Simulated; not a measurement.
# CH3Cl3SSiZn: single points with varied inputs

How do the results and run time of CH3Cl3SSiZn respond when the settings are drawn wide?

The runs use an electronic-structure code, Gaussian basis; the settings change from run to run.

**1. The relaxed structure**

The structure was relaxed beforehand with PBE0-D4 in a triple-zeta def2 set.

SMILES `[CH3][Zn][S][Si](Cl)(Cl)Cl`, 10 atoms, charge 0, spin multiplicity 1.

Atoms are counted from 1 here; the program's logs count them from 0.

Bond lengths: C1–Zn2 1.932 Å, C1–H8 1.091 Å, C1–H9 1.092 Å, C1–H10 1.092 Å, Zn2–S3 2.218 Å, S3–Si4 2.070 Å, Si4–Cl5 2.034 Å, Si4–Cl6 2.034 Å, Si4–Cl7 2.077 Å. Angles: Zn2–C1–H8 111.0°, Zn2–C1–H9 109.8°, Zn2–C1–H10 109.9°, H8–C1–H9 108.8°, H8–C1–H10 108.7°, H9–C1–H10 108.5°, C1–Zn2–S3 171.2°, Zn2–S3–Si4 93.1°, S3–Si4–Cl5 113.2°, S3–Si4–Cl6 113.2°, S3–Si4–Cl7 109.8°, Cl5–Si4–Cl6 107.3°, Cl5–Si4–Cl7 106.5°, Cl6–Si4–Cl7 106.5°.

**2. r2SCAN0/STO-3G**

Options: density fitting with def2-universal-jkfit, D3(BJ) with three-body dispersion.

Contents of in.yaml:

```yaml
crystal:
  periodic: [false, false, false]
  atoms:
    - {symbol: C, position_ang: [0.243823, -1.877629, 1.634951]}
    - {symbol: Zn, position_ang: [-0.586845, -0.659582, 0.385905]}
    - {symbol: S, position_ang: [-1.826849, 0.564797, -0.985866]}
    - {symbol: Si, position_ang: [-0.232277, 1.763640, -1.536832]}
    - {symbol: Cl, position_ang: [0.189143, 1.670775, -3.524918]}
    - {symbol: Cl, position_ang: [-0.506224, 3.724197, -1.068241]}
    - {symbol: Cl, position_ang: [1.484137, 1.152396, -0.539688]}
    - {symbol: H, position_ang: [-0.484113, -2.584989, 2.035197]}
    - {symbol: H, position_ang: [0.681091, -1.317448, 2.463604]}
    - {symbol: H, position_ang: [1.038093, -2.436157, 1.135887]}
basis:
  gaussian: {orbitals: STO-3G, fitting: {mean_field: def2-universal-jkfit}}
hamiltonian: {xc: {name: r2SCAN0}, dispersion: d3bjatm}
```

Launch:

```console
dft run in.yaml --threads 2 --pin off --events-out ev --progress --plain --max-ram 20480MiB --backend cpu
```

The log of the run:

```text
Functional definition: r2SCAN0
  name "r2SCAN0"
  cite "Bursch, Neugebauer, Ehlert & Grimme, J. Chem. Phys. 156, 134105 (2022) doi:10.1063/5.0086040"
  cite "Furness, Kaplan, Ning, Perdew & Sun, J. Phys. Chem. Lett. 11, 8208 (2020) doi:10.1021/acs.jpclett.0c02405"
  cite "Furness, Kaplan, Ning, Perdew & Sun, J. Phys. Chem. Lett. 11, 9248 (2020) doi:10.1021/acs.jpclett.0c03077"
  parent r2scan
  parameter a = 0.25
  parameter k0 = 0.174
  parameter k1 = 0.065
  parameter a1 = 4.9479
  exchange = (1 - a)*r2scan_x(k0 = k0, k1 = k1, a1 = a1) + a*exact_x
  correlation = r2scan_c
1033 factors; integrals over basis functions are off by at most 1.6e-2 eV
mean field evaluation 1: about -103637.6475 eV, gradient 3.1e2 eV
mean field evaluation 2: about -103492.0409 eV, gradient 1.5e2 eV
mean field evaluation 4: about -104296.5837 eV, gradient 1.6e2 eV
mean field evaluation 8: about -104296.6006 eV, gradient 1.6e2 eV
mean field evaluation 16: about -104593.7253 eV, gradient 2.0e0 eV
mean field evaluation 32: about -104593.7454 eV, gradient 1.0e0 eV
mean field -104593.80074453 eV, -3843.7512811371 hartree, gradient 3.9e-6 eV, S^2 0.000000; 6 other end points of the search recorded, 0 dependent functions left out
reference -104593.80074960 eV, -3843.7512813231 hartree; 60, 60 occupied and 11, 11 virtual orbitals, 1033 factors
Total energy: -104593.95722423 eV, -3843.7570316598 hartree
```

Run time: 21 s. Hardware: 2 threads of AMD EPYC 7R13, shared host.

**3. r2SCAN0/def2-TZVP**

This run has charge +1, multiplicity 2, D3(BJ) dispersion, high accuracy.

in.yaml: that of step 2 with these lines changed.

```diff
@@ -14,3 +14,6 @@
 basis:
-  gaussian: {orbitals: STO-3G, fitting: {mean_field: def2-universal-jkfit}}
-hamiltonian: {xc: {name: r2SCAN0}, dispersion: d3bjatm}
+  gaussian: {orbitals: def2-TZVP}
+total_charge: 1
+magnetization: {spin_polarized: true, initial_magnetization: 1}
+hamiltonian: {xc: {name: r2SCAN0}, dispersion: d3bj}
+accuracy: high
```

Launch:

```console
dft run in.yaml --threads 2 --pin off --events-out ev --progress --plain --max-ram 20480MiB --backend cuda --devices 0, --max-vram 18GiB
```

The log of the run, shortened:

```text
Warning: the engine holds no damping parameters fitted to this dispersion correction and functional, so the run takes those fitted to r2scan0 beside the three-body term, which d3bj leaves out (hamiltonian.dispersion, under Limitations)
Functional definition: r2SCAN0
  name "r2SCAN0"
  cite "Bursch, Neugebauer, Ehlert & Grimme, J. Chem. Phys. 156, 134105 (2022) doi:10.1063/5.0086040"
  cite "Furness, Kaplan, Ning, Perdew & Sun, J. Phys. Chem. Lett. 11, 8208 (2020) doi:10.1021/acs.jpclett.0c02405"
  cite "Furness, Kaplan, Ning, Perdew & Sun, J. Phys. Chem. Lett. 11, 9248 (2020) doi:10.1021/acs.jpclett.0c03077"
  parent r2scan
[...]
4862 factors; integrals over basis functions are off by at most 6.2e-8 eV
[...]
mean field -105779.32631164 eV, -3887.3185421503 hartree, gradient 6.7e-8 eV, S^2 0.758738; 5 other end points of the search recorded, 0 dependent functions left out
reference -105779.32631466 eV, -3887.3185422610 hartree; 60, 59 occupied and 222, 223 virtual orbitals, 4862 factors
Total energy: -105779.48293617 eV, -3887.3242979956 hartree
```

Wall time 17 s (1 × H100 (card shared with other runs) with 2 threads of AMD EPYC 7R13, shared host); peak host memory 1.7 GiB.

⟨S²⟩ 0.759.

**4. SPW92/def2-SVPD**

Set apart from the defaults: multiplicity 3, atoms shaken by 0.03 Å, relativity set to none.

Contents of in.yaml:

```yaml
crystal:
  periodic: [false, false, false]
  atoms:
    - {symbol: C, position_ang: [0.282510, -1.904748, 1.636235]}
    - {symbol: Zn, position_ang: [-0.578909, -0.643227, 0.399002]}
    - {symbol: S, position_ang: [-1.840159, 0.550072, -0.990281]}
    - {symbol: Si, position_ang: [-0.285318, 1.761659, -1.552089]}
    - {symbol: Cl, position_ang: [0.186009, 1.660934, -3.500717]}
    - {symbol: Cl, position_ang: [-0.529025, 3.706900, -1.093159]}
    - {symbol: Cl, position_ang: [1.519037, 1.169231, -0.557678]}
    - {symbol: H, position_ang: [-0.511607, -2.621729, 2.044495]}
    - {symbol: H, position_ang: [0.727112, -1.367170, 2.461951]}
    - {symbol: H, position_ang: [1.029687, -2.446506, 1.090599]}
basis:
  gaussian: {orbitals: def2-SVPD}
magnetization: {spin_polarized: true, initial_magnetization: 2}
hamiltonian: {xc: {name: SPW92}, pseudopotentials: {relativity: none}}
output: {forces: true}
```

Launch:

```console
dft run in.yaml --threads 2 --pin off --events-out ev --progress --plain --max-ram 20480MiB --backend cpu
```

The log of the run, shortened:

```text
Functional definition: SPW92
  name "SPW92"
  cite "Dirac, Proc. Camb. Phil. Soc. 26, 376 (1930) doi:10.1017/S0305004100016108"
  cite "Slater, Phys. Rev. 81, 385 (1951) doi:10.1103/PhysRev.81.385"
  cite "Perdew & Wang, Phys. Rev. B 45, 13244 (1992) doi:10.1103/PhysRevB.45.13244"
[...]
2066 factors; their error is unknown
[...]
mean field -105484.38239200 eV, -3876.4795530237 hartree, gradient 2.8e-6 eV, S^2 2.002182; 10 other end points of the search recorded, 0 dependent functions left out
[...]
reference -105484.38244795 eV, -3876.4795550797 hartree; 61, 59 occupied and 149, 151 virtual orbitals, 2066 factors
Total energy: -105484.38244795 eV, -3876.4795550797 hartree
Atom 0 at     0.282510    -1.904748     1.636235 Å, force    -0.819375    -1.736169     1.136954 eV/Å
Atom 1 at    -0.578909    -0.643227     0.399002 Å, force     0.033754    -0.449962     1.164176 eV/Å
Atom 2 at    -1.840159     0.550072    -0.990281 Å, force    -1.015094     0.811313    -0.949651 eV/Å
Atom 3 at    -0.285318     1.761659    -1.552089 Å, force     0.343962     0.072235    -0.162648 eV/Å
Atom 4 at     0.186009     1.660934    -3.500717 Å, force     0.420927    -0.245365    -0.945868 eV/Å
Atom 5 at    -0.529025     3.706900    -1.093159 Å, force    -0.111310     0.735395     0.485972 eV/Å
Atom 6 at     1.519037     1.169231    -0.557678 Å, force    -0.626736    -0.118150    -0.005336 eV/Å
Atom 7 at    -0.511607    -2.621729     2.044495 Å, force     0.427502     0.775061    -0.629259 eV/Å
Atom 8 at     0.727112    -1.367170     2.461951 Å, force     0.388134     0.864312     0.688685 eV/Å
Atom 9 at     1.029687    -2.446506     1.090599 Å, force     0.958237    -0.708669    -0.783025 eV/Å
Dipole moment:     0.097051    -0.219033     0.225476 e Å
```

It took 38 s on 2 threads of AMD EPYC 7R13, shared host; peak memory 0.95 GiB.

Largest force 2.231 eV/Å, dipole 1.58 D, ⟨S²⟩ 2.002.

**5. PBE0-DH/cc-pVTZ**

Contents of in.yaml:

```yaml
crystal:
  periodic: [false, false, false]
  atoms:
    - {symbol: C, position_ang: [0.243823, -1.877629, 1.634951]}
    - {symbol: Zn, position_ang: [-0.586845, -0.659582, 0.385905]}
    - {symbol: S, position_ang: [-1.826849, 0.564797, -0.985866]}
    - {symbol: Si, position_ang: [-0.232277, 1.763640, -1.536832]}
    - {symbol: Cl, position_ang: [0.189143, 1.670775, -3.524918]}
    - {symbol: Cl, position_ang: [-0.506224, 3.724197, -1.068241]}
    - {symbol: Cl, position_ang: [1.484137, 1.152396, -0.539688]}
    - {symbol: H, position_ang: [-0.484113, -2.584989, 2.035197]}
    - {symbol: H, position_ang: [0.681091, -1.317448, 2.463604]}
    - {symbol: H, position_ang: [1.038093, -2.436157, 1.135887]}
basis:
  gaussian: {orbitals: cc-pVTZ}
hamiltonian: {xc: {name: PBE0-DH}}
```

Launch:

```console
dft run in.yaml --threads 2 --pin off --events-out ev --progress --plain --max-ram 20480MiB --backend cuda --devices 0, --max-vram 18GiB
```

The log of the run, shortened:

```text
Functional definition: PBE0-DH
  name "PBE0-DH"
  cite "Brémond & Adamo, J. Chem. Phys. 135, 024106 (2011) doi:10.1063/1.3604569"
  cite "Perdew, Burke & Ernzerhof, Phys. Rev. Lett. 77, 3865 (1996) doi:10.1103/PhysRevLett.77.3865"
[...]
1936 factors; integrals over basis functions are off by at most 9.2e-4 eV
[...]
mean field -105759.09304188 eV, -3886.5749832011 hartree, gradient 4.8e-6 eV, S^2 0.000000; 0 other end points of the search recorded, 0 dependent functions left out
31 core orbitals not correlated, not the lowest: weight in the atoms' cores, before any rotation towards them, 1.000 or more for the frozen orbitals, at most 0.000 for the correlated occupied ones
reference -105759.09306716 eV, -3886.5749841303 hartree; 29, 29 occupied and 250, 250 virtual orbitals, 1936 factors
second order -62.82070441 eV of doubles, -0.00000000 eV of singles
Total energy: -105766.94565521 eV, -3886.8635614185 hartree
```

Wall time 6.5 s (1 × H100 (card shared with other runs) with 2 threads of AMD EPYC 7R13, shared host); peak host memory 1.4 GiB.

**6. rPW86-PBE/cc-pVTZ-DK**

Options: density fitting with def2-universal-jkfit, D3(BJ) dispersion.

in.yaml: that of step 5 with these lines changed.

```diff
@@ -14,3 +14,4 @@
 basis:
-  gaussian: {orbitals: cc-pVTZ}
-hamiltonian: {xc: {name: PBE0-DH}}
+  gaussian: {orbitals: cc-pVTZ-DK, fitting: {mean_field: def2-universal-jkfit}}
+hamiltonian: {xc: {name: rPW86-PBE}, dispersion: d3bj}
+output: {forces: true}
```

The command is unchanged.

The log of the run, shortened:

```text
Functional definition: rPW86-PBE
  name "rPW86-PBE"
  cite "Murray, Lee & Langreth, J. Chem. Theory Comput. 5, 2754 (2009) doi:10.1021/ct900365q"
  cite "Perdew, Burke & Ernzerhof, Phys. Rev. Lett. 77, 3865 (1996) doi:10.1103/PhysRevLett.77.3865"
  parent pbe
[...]
1033 factors; integrals over basis functions are off by at most 9.1e-1 eV
[...]
mean field -106484.26998977 eV, -3913.2247444935 hartree, gradient 3.3e-5 eV, S^2 0.000000; 0 other end points of the search recorded, 0 dependent functions left out
[...]
reference -106484.27012595 eV, -3913.2247494979 hartree; 60, 60 occupied and 250, 250 virtual orbitals, 1033 factors
Total energy: -106484.70890078 eV, -3913.2408741756 hartree
Relativity: scalar
Atom 0 at     0.243823    -1.877629     1.634951 Å, force     0.051117    -0.032895     0.040199 eV/Å
Atom 1 at    -0.586845    -0.659582     0.385905 Å, force    -0.080401    -0.097091     0.056476 eV/Å
Atom 2 at    -1.826849     0.564797    -0.985866 Å, force    -0.542023    -0.350216     0.139542 eV/Å
Atom 3 at    -0.232277     1.763640    -1.536832 Å, force    -0.069915    -0.071553     0.039915 eV/Å
Atom 4 at     0.189143     1.670775    -3.524918 Å, force     0.140182    -0.038779    -0.736697 eV/Å
Atom 5 at    -0.506224     3.724197    -1.068241 Å, force    -0.117735     0.723019     0.172475 eV/Å
Atom 6 at     1.484137     1.152396    -0.539688 Å, force     0.640134    -0.153595     0.308797 eV/Å
Atom 7 at    -0.484113    -2.584989     2.035197 Å, force    -0.077596    -0.025914     0.000785 eV/Å
Atom 8 at     0.681091    -1.317448     2.463604 Å, force     0.016343     0.063074     0.037088 eV/Å
Atom 9 at     1.038093    -2.436157     1.135887 Å, force     0.039894    -0.016049    -0.058579 eV/Å
Dipole moment:     0.053147    -0.350527     0.307695 e Å
```

Wall time 3.5 s (1 × H100 (card shared with other runs) with 2 threads of AMD EPYC 7R13, shared host); peak host memory 0.88 GiB.

Largest force 0.753 eV/Å, dipole 2.25 D.

(Continued in part 2 of 2.)
